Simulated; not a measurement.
# CH₄ClF₂NSi: single points with varied inputs, part 2 of 2

Gaussian basis; the settings change from run to run.

**7. wB97X-V/def2-mTZVPP**

This run has charge +1, multiplicity 2, the search for lower states set to off.

The input, in.yaml:

```yaml
crystal:
  periodic: [false, false, false]
  atoms:
    - {symbol: C, position_ang: [-0.342545, -0.594107, -1.254829]}
    - {symbol: N, position_ang: [0.479800, 0.205870, -0.369611]}
    - {symbol: Si, position_ang: [0.241770, 0.449815, 1.267127]}
    - {symbol: F, position_ang: [0.531530, -0.812330, 2.176019]}
    - {symbol: F, position_ang: [1.244807, 1.574702, 1.737263]}
    - {symbol: Cl, position_ang: [-1.668113, 0.979228, 1.689659]}
    - {symbol: H, position_ang: [0.131497, -1.545364, -1.515772]}
    - {symbol: H, position_ang: [-1.294522, -0.818674, -0.770681]}
    - {symbol: H, position_ang: [-0.568856, -0.052018, -2.176513]}
    - {symbol: H, position_ang: [1.327832, 0.561678, -0.779863]}
basis:
  gaussian: {orbitals: def2-mTZVPP}
total_charge: 1
magnetization: {spin_polarized: true, initial_magnetization: 1}
hamiltonian: {xc: {name: wB97X-V}}
scf: {lower_state_search: off}
output: {forces: true}
```

Command:

```bash
$ dft run in.yaml --threads 4 --pin off --events-out ev --progress --plain --max-ram 10444MiB
```

Log:

```text
Functional definition: wB97X-V
  name "wB97X-V"
  cite "Mardirossian & Head-Gordon, Phys. Chem. Chem. Phys. 16, 9904 (2014) doi:10.1039/C3CP54374A"
  cite "Becke, J. Chem. Phys. 107, 8554 (1997) doi:10.1063/1.475007"
  cite "Vydrov & Van Voorhis, J. Chem. Phys. 133, 244103 (2010) doi:10.1063/1.3521275"
  parameter omega = 0.3/bohr
  parameter cx = 0.167
  parameter cx1 = 0.603
  parameter cx2 = 1.194
  parameter css0 = 0.556
  parameter css1 = -0.257
  parameter cos0 = 1.219
  parameter cos1 = -1.850
  parameter b = 6.0
  parameter c = 0.01
  exchange = spin_sum(e_x_unif_sr(omega)*poly(b97_u_x, 1 - cx, cx1, cx2)) + cx*exact_x_sr(omega) + exact_x_lr(omega)
  correlation = spin_sum(e_c_pw_same_spin*poly(b97_u_same, css0, css1))
      + integral(e_c_pw_opposite_spin*poly(b97_u_opposite, cos0, cos1)) + vv10(b, c)
these checks for a lower state are left out or cut short: stability, starts, cluster_reference, orbital_swaps, neighbouring_geometries, increment
1380 factors; their error is unknown
396 factors; integrals over basis functions are off by at most 5.6e-6 eV
mean field evaluation 1: about -28411.8242 eV, gradient 5.2e1 eV
mean field evaluation 2: about -28411.6266 eV, gradient 5.7e1 eV
mean field evaluation 4: about -28419.9416 eV, gradient 1.9e0 eV
mean field evaluation 8: about -28420.0184 eV, gradient 2.1e-1 eV
mean field evaluation 16: about -28420.0979 eV, gradient 2.6e-3 eV
mean field -28420.09789331 eV, -1044.4193337449 hartree, gradient 6.1e-6 eV, S^2 0.754297; 0 other end points of the search recorded, 0 dependent functions left out
the calculation of the forces begins
reference -28420.09789168 eV, -1044.4193336851 hartree; 33, 32 occupied and 132, 133 virtual orbitals, 1380 factors
Total energy: -28420.09789168 eV, -1044.4193336851 hartree
Atom 0 at    -0.342545    -0.594107    -1.254829 Å, force    -0.921999     0.511464     0.793582 eV/Å
Atom 1 at     0.479800     0.205870    -0.369611 Å, force    -0.120440    -1.714075    -3.646137 eV/Å
Atom 2 at     0.241770     0.449815     1.267127 Å, force    -1.451670     1.170720     6.263726 eV/Å
Atom 3 at     0.531530    -0.812330     2.176019 Å, force     0.197567    -0.015645    -1.101156 eV/Å
Atom 4 at     1.244807     1.574702     1.737263 Å, force    -0.075834    -0.278098    -0.800020 eV/Å
Atom 5 at    -1.668113     0.979228     1.689659 Å, force     0.615891    -0.119313    -0.733624 eV/Å
Atom 6 at     0.131497    -1.545364    -1.515772 Å, force     0.589835    -0.123061    -0.101174 eV/Å
Atom 7 at    -1.294522    -0.818674    -0.770681 Å, force     0.030015    -0.055198     0.174700 eV/Å
Atom 8 at    -0.568856    -0.052018    -2.176513 Å, force     0.388959     0.187660    -0.309083 eV/Å
Atom 9 at     1.327832     0.561678    -0.779863 Å, force     0.747675     0.435547    -0.540813 eV/Å
Dipole moment:     0.206502    -0.415594    -1.706772 e Å
Checks for a lower state left out: stability, starts, cluster_reference, orbital_swaps, neighbouring_geometries, increment
```

Wall time 8.5 s (4 threads of Arm Neoverse V2, shared host); peak memory 0.64 GiB.

Largest force 6.535 eV/Å, ⟨S²⟩ 0.754.

**8. r2SCAN/ANO-RCC-VTZP**

Set apart from the defaults: atoms shaken by 0.08 Å, a point charge of 2.00 e beside it, D4 dispersion, the search for lower states set to light.

The input, in.yaml:

```yaml
crystal:
  periodic: [false, false, false]
  atoms:
    - {symbol: C, position_ang: [-0.381756, -0.622841, -1.321429]}
    - {symbol: N, position_ang: [0.434484, 0.113937, -0.257827]}
    - {symbol: Si, position_ang: [0.268939, 0.354395, 1.248855]}
    - {symbol: F, position_ang: [0.489659, -0.868451, 2.234159]}
    - {symbol: F, position_ang: [1.104022, 1.636932, 1.847657]}
    - {symbol: Cl, position_ang: [-1.616097, 1.114964, 1.612052]}
    - {symbol: H, position_ang: [0.182614, -1.471609, -1.491913]}
    - {symbol: H, position_ang: [-1.346642, -0.745139, -0.673573]}
    - {symbol: H, position_ang: [-0.668827, -0.034727, -2.176632]}
    - {symbol: H, position_ang: [1.317144, 0.534625, -0.889154]}
basis:
  gaussian: {orbitals: ANO-RCC-VTZP, point_charges: [{charge: 2.00, position_ang: [5.801, 0.251, 0.672]}]}
hamiltonian: {xc: {name: r2SCAN}, dispersion: d4}
scf: {lower_state_search: light}
output: {forces: true}
```

The command is unchanged.

Log:

```text
Functional definition: r2SCAN
  name "r2SCAN"
  cite "Furness, Kaplan, Ning, Perdew & Sun, J. Phys. Chem. Lett. 11, 8208 (2020) doi:10.1021/acs.jpclett.0c02405"
  cite "Furness, Kaplan, Ning, Perdew & Sun, J. Phys. Chem. Lett. 11, 9248 (2020) doi:10.1021/acs.jpclett.0c03077"
  parent r2scan
  parameter k0 = 0.174
  parameter k1 = 0.065
  parameter a1 = 4.9479
  exchange = r2scan_x(k0 = k0, k1 = k1, a1 = a1)
  correlation = r2scan_c
1780 factors; their error is unknown
mean field evaluation 1: about -28480.3946 eV, gradient 7.8e1 eV
mean field evaluation 2: about -28442.4388 eV, gradient 1.4e2 eV
mean field evaluation 4: about -28491.2133 eV, gradient 1.3e1 eV
mean field evaluation 8: about -28491.4839 eV, gradient 8.4e-2 eV
mean field evaluation 16: about -28491.4433 eV, gradient 9.0e-4 eV
mean field -28491.44334765 eV, -1047.0412308321 hartree, gradient 1.7e-5 eV, S^2 0.000000; 0 other end points of the search recorded, 0 dependent functions left out
the calculation of the forces begins
reference -28491.44337232 eV, -1047.0412317387 hartree; 33, 33 occupied and 211, 211 virtual orbitals, 1780 factors
Total energy: -28491.50546510 eV, -1047.0435136064 hartree
Relativity: scalar
Atom 0 at    -0.381756    -0.622841    -1.321429 Å, force    -2.626611     1.637384     4.280979 eV/Å
Atom 1 at     0.434484     0.113937    -0.257827 Å, force     4.902096     0.640506   -10.336880 eV/Å
Atom 2 at     0.268939     0.354395     1.248855 Å, force    -2.860039     3.321103     6.899599 eV/Å
Atom 3 at     0.489659    -0.868451     2.234159 Å, force     0.523555    -0.032260    -0.100799 eV/Å
Atom 4 at     1.104022     1.636932     1.847657 Å, force     0.744468    -1.489071    -0.796063 eV/Å
Atom 5 at    -1.616097     1.114964     1.612052 Å, force     0.239098    -0.713063    -0.073813 eV/Å
Atom 6 at     0.182614    -1.471609    -1.491913 Å, force     0.293646    -2.007445    -0.840678 eV/Å
Atom 7 at    -1.346642    -0.745139    -0.673573 Å, force     1.337656    -0.725293    -1.804754 eV/Å
Atom 8 at    -0.668827    -0.034727    -2.176632 Å, force     0.398850     0.406027    -0.194808 eV/Å
Atom 9 at     1.317144     0.534625    -0.889154 Å, force    -2.887188    -1.082093     2.823318 eV/Å
Dipole moment:    -0.272217    -0.285802    -0.896847 e Å
```

Run time: 11 s. Hardware: 4 threads of Arm Neoverse V2, shared host.

Largest force 11.458 eV/Å, dipole 4.71 D.

**9. SPW92/pcseg-2**

Options: high accuracy.

The input, in.yaml:

```yaml
crystal:
  periodic: [false, false, false]
  atoms:
    - {symbol: C, position_ang: [-0.342545, -0.594107, -1.254829]}
    - {symbol: N, position_ang: [0.479800, 0.205870, -0.369611]}
    - {symbol: Si, position_ang: [0.241770, 0.449815, 1.267127]}
    - {symbol: F, position_ang: [0.531530, -0.812330, 2.176019]}
    - {symbol: F, position_ang: [1.244807, 1.574702, 1.737263]}
    - {symbol: Cl, position_ang: [-1.668113, 0.979228, 1.689659]}
    - {symbol: H, position_ang: [0.131497, -1.545364, -1.515772]}
    - {symbol: H, position_ang: [-1.294522, -0.818674, -0.770681]}
    - {symbol: H, position_ang: [-0.568856, -0.052018, -2.176513]}
    - {symbol: H, position_ang: [1.327832, 0.561678, -0.779863]}
basis:
  gaussian: {orbitals: pcseg-2}
hamiltonian: {xc: {name: SPW92}}
accuracy: high
```

The command is unchanged.

Log:

```text
Functional definition: SPW92
  name "SPW92"
  cite "Dirac, Proc. Camb. Phil. Soc. 26, 376 (1930) doi:10.1017/S0305004100016108"
  cite "Slater, Phys. Rev. 81, 385 (1951) doi:10.1103/PhysRev.81.385"
  cite "Perdew & Wang, Phys. Rev. B 45, 13244 (1992) doi:10.1103/PhysRevB.45.13244"
  exchange = slater_x
  correlation = pw_c
4409 factors; integrals over basis functions are off by at most 4.4e-8 eV
mean field evaluation 1: about -28293.7306 eV, gradient 8.8e1 eV
mean field evaluation 2: about -28252.4701 eV, gradient 1.6e2 eV
mean field evaluation 4: about -28307.9844 eV, gradient 1.4e1 eV
mean field evaluation 8: about -28308.3109 eV, gradient 1.1e0 eV
mean field evaluation 16: about -28308.3132 eV, gradient 3.5e-4 eV
mean field -28308.31315385 eV, -1040.3113203400 hartree, gradient 3.9e-8 eV, S^2 0.000000; 0 other end points of the search recorded, 0 dependent functions left out
reference -28308.31315842 eV, -1040.3113205082 hartree; 33, 33 occupied and 211, 211 virtual orbitals, 4409 factors
Total energy: -28308.31315842 eV, -1040.3113205082 hartree
```

Run time: 10 s. Hardware: 4 threads of Arm Neoverse V2, shared host; peak memory 1.5 GiB.

**10. r2SCANh/cc-pVTZ-DK**

This run has a point charge of 2.00 e beside it, high accuracy, the search for lower states set to light.

in.yaml, as its differences from that of step 9:

```diff
@@ -14,4 +14,6 @@
 basis:
-  gaussian: {orbitals: pcseg-2}
-hamiltonian: {xc: {name: SPW92}}
+  gaussian: {orbitals: cc-pVTZ-DK, point_charges: [{charge: 2.00, position_ang: [4.354, 0.053, -0.084]}]}
+hamiltonian: {xc: {name: r2SCANh}}
 accuracy: high
+scf: {lower_state_search: light}
+output: {forces: true}
```

Launched as before.

Log:

```text
Functional definition: r2SCANh
  name "r2SCANh"
  cite "Bursch, Neugebauer, Ehlert & Grimme, J. Chem. Phys. 156, 134105 (2022) doi:10.1063/5.0086040"
  cite "Furness, Kaplan, Ning, Perdew & Sun, J. Phys. Chem. Lett. 11, 8208 (2020) doi:10.1021/acs.jpclett.0c02405"
  cite "Furness, Kaplan, Ning, Perdew & Sun, J. Phys. Chem. Lett. 11, 9248 (2020) doi:10.1021/acs.jpclett.0c03077"
  parent r2scan
  parameter a = 0.1
  parameter k0 = 0.174
  parameter k1 = 0.065
  parameter a1 = 4.9479
  exchange = (1 - a)*r2scan_x(k0 = k0, k1 = k1, a1 = a1) + a*exact_x
  correlation = r2scan_c
4282 factors; integrals over basis functions are off by at most 7.2e-9 eV
mean field evaluation 1: about -28482.4571 eV, gradient 7.2e1 eV
mean field evaluation 2: about -28471.3597 eV, gradient 1.0e2 eV
mean field evaluation 4: about -28491.5292 eV, gradient 5.6e0 eV
mean field evaluation 8: about -28491.6674 eV, gradient 2.4e-1 eV
mean field evaluation 16: about -28491.6675 eV, gradient 7.1e-5 eV
mean field -28491.66753782 eV, -1047.0494696689 hartree, gradient 3.7e-8 eV, S^2 0.000000; 0 other end points of the search recorded, 0 dependent functions left out
the calculation of the forces begins
reference -28491.66753863 eV, -1047.0494696988 hartree; 33, 33 occupied and 211, 211 virtual orbitals, 4282 factors
Total energy: -28491.66753863 eV, -1047.0494696988 hartree
Relativity: scalar
Atom 0 at    -0.342545    -0.594107    -1.254829 Å, force    -0.340569    -0.439580    -0.629594 eV/Å
Atom 1 at     0.479800     0.205870    -0.369611 Å, force     1.165561    -0.074757     0.092135 eV/Å
Atom 2 at     0.241770     0.449815     1.267127 Å, force    -2.608963     0.152308     0.955735 eV/Å
Atom 3 at     0.531530    -0.812330     2.176019 Å, force     0.599778    -0.140598    -0.135597 eV/Å
Atom 4 at     1.244807     1.574702     1.737263 Å, force     1.047355     0.137733    -0.202117 eV/Å
Atom 5 at    -1.668113     0.979228     1.689659 Å, force     0.576034    -0.107265    -0.208545 eV/Å
Atom 6 at     0.131497    -1.545364    -1.515772 Å, force    -0.122404     0.073502     0.046035 eV/Å
Atom 7 at    -1.294522    -0.818674    -0.770681 Å, force     0.157788     0.062995     0.007221 eV/Å
Atom 8 at    -0.568856    -0.052018    -2.176513 Å, force     0.023833    -0.022299     0.172196 eV/Å
Atom 9 at     1.327832     0.561678    -0.779863 Å, force    -0.256409     0.340293    -0.340848 eV/Å
Dipole moment:    -0.610188    -0.101412    -0.493955 e Å
```

Run time: 25 s. Hardware: 4 threads of Arm Neoverse V2, shared host; peak memory 1.9 GiB.

Largest force 2.783 eV/Å, dipole 3.80 D.

**11. All runs side by side**

```csv
level,charge,multiplicity,geometry,functions,energy (eV),time
B3LYP5/aug-cc-pVDZ,0,1,relaxed,182,-28426.720,10 s
rPW86-PBE/cc-pVTZ-DK,0,3,relaxed,244,-28517.366,14 s
PBE0-DH/aug-cc-pVTZ,0,1,relaxed,376,-28419.963,2.5 min
r2SCANh/6-31G,0,1,relaxed,70,-28420.290,2 s
B3LYP5/ANO-RCC-VTZP,0,3,shaken,244,-28484.720,10 s
wB97X-V/def2-mTZVPP,1,2,relaxed,165,-28420.098,8.5 s
r2SCAN/ANO-RCC-VTZP,0,1,"shaken, point charge",244,-28491.505,11 s
SPW92/pcseg-2,0,1,relaxed,244,-28308.313,10 s
r2SCANh/cc-pVTZ-DK,0,1,"relaxed, point charge",244,-28491.668,25 s
```

**12. Results**

The summary covers parts 1 to 2.

| quantity | value |
| --- | --- |
| runs | 9 |
| quickest | r2SCANh/6-31G, 2 s |
| slowest | PBE0-DH/aug-cc-pVTZ, 2.5 min |
| spread of total energies, same state and geometry | 118.4 eV |
| dipole, same state and geometry | 2.89 to 3.81 D |

What this shows: PBE0-DH/aug-cc-pVTZ took 76 times as long as r2SCANh/6-31G. The jobs differ in tasks and options as well as level. Total energies at one charge and spin differ by 118 eV between levels, so only differences within one level mean anything. At the PBE0-D4/def2-TZVP geometry and in the same state, the sound runs without point charges leave forces up to 3.61 eV/Å (r2SCANh/6-31G).
